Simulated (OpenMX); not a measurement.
InPt:

```
Pt In
1.0
     1.58244    0.91362    4.32863
    -1.58244    0.91362    4.32863
     0.00000   -1.82725    4.32863
Pt In
1 1
Direct
  0.00000 0.00000 0.00000
  0.50000 0.50000 0.50000
```

The cell comes from a database or a generator and needn't be the stable form of this composition.

| Quantity | Value |
| --- | --- |
| Program | OpenMX 3.8.5 |
| Task | single point |
| Functional | PBE |
| Potentials or basis | OpenMX 2013 PBE set, Pt7.0-s3p2d2f1, In7.0-s3p2d2, grid cutoff 500 Ry |
| k mesh | 11 × 11 × 11 |
| Occupations | fermi-dirac, width 0.05 eV |
| Spin | no spin polarisation |

On this cell: pressure 2.2 GPa; largest force under 0.003 eV/Å; band gap on the k mesh none (metal or under the smearing width).

The same run follows on a disturbed copy (atoms moved at random, drawn with an rms of 0.05 Å):

```
Pt In
1.0
     1.58244    0.91362    4.32863
    -1.58244    0.91362    4.32863
     0.00000   -1.82725    4.32863
Pt In
1 1
Direct
  0.96986 0.02138 0.00763
  0.47725 0.51998 0.50635
```

Q: What changes?

A: The energy (extrapolated to zero smearing) moves by +1.2 meV/atom; pressure 2.3 GPa; largest force 0.224 eV/Å; band gap on the k mesh none (metal or under the smearing width).

Forces in eV/Å, atoms in the order of the input:
```
Pt   0.035  0.012  0.188
In  -0.040 -0.027 -0.219
```

The forces don't sum to zero, so they hold noise of the program's grid.

Caveats: the basis of atomic orbitals isn't converged, which shifts pressures, moduli and gaps.

Cost: of two timed runs behind this (PBE single point; inputs of 2 atoms), the shorter took 2.1 min of wall time and the longer 2.3 min, on one thread of Arm Neoverse V2. Launch command: `openmx InPt.dat -nt 1 > InPt.std`. The hosts were shared with other jobs.
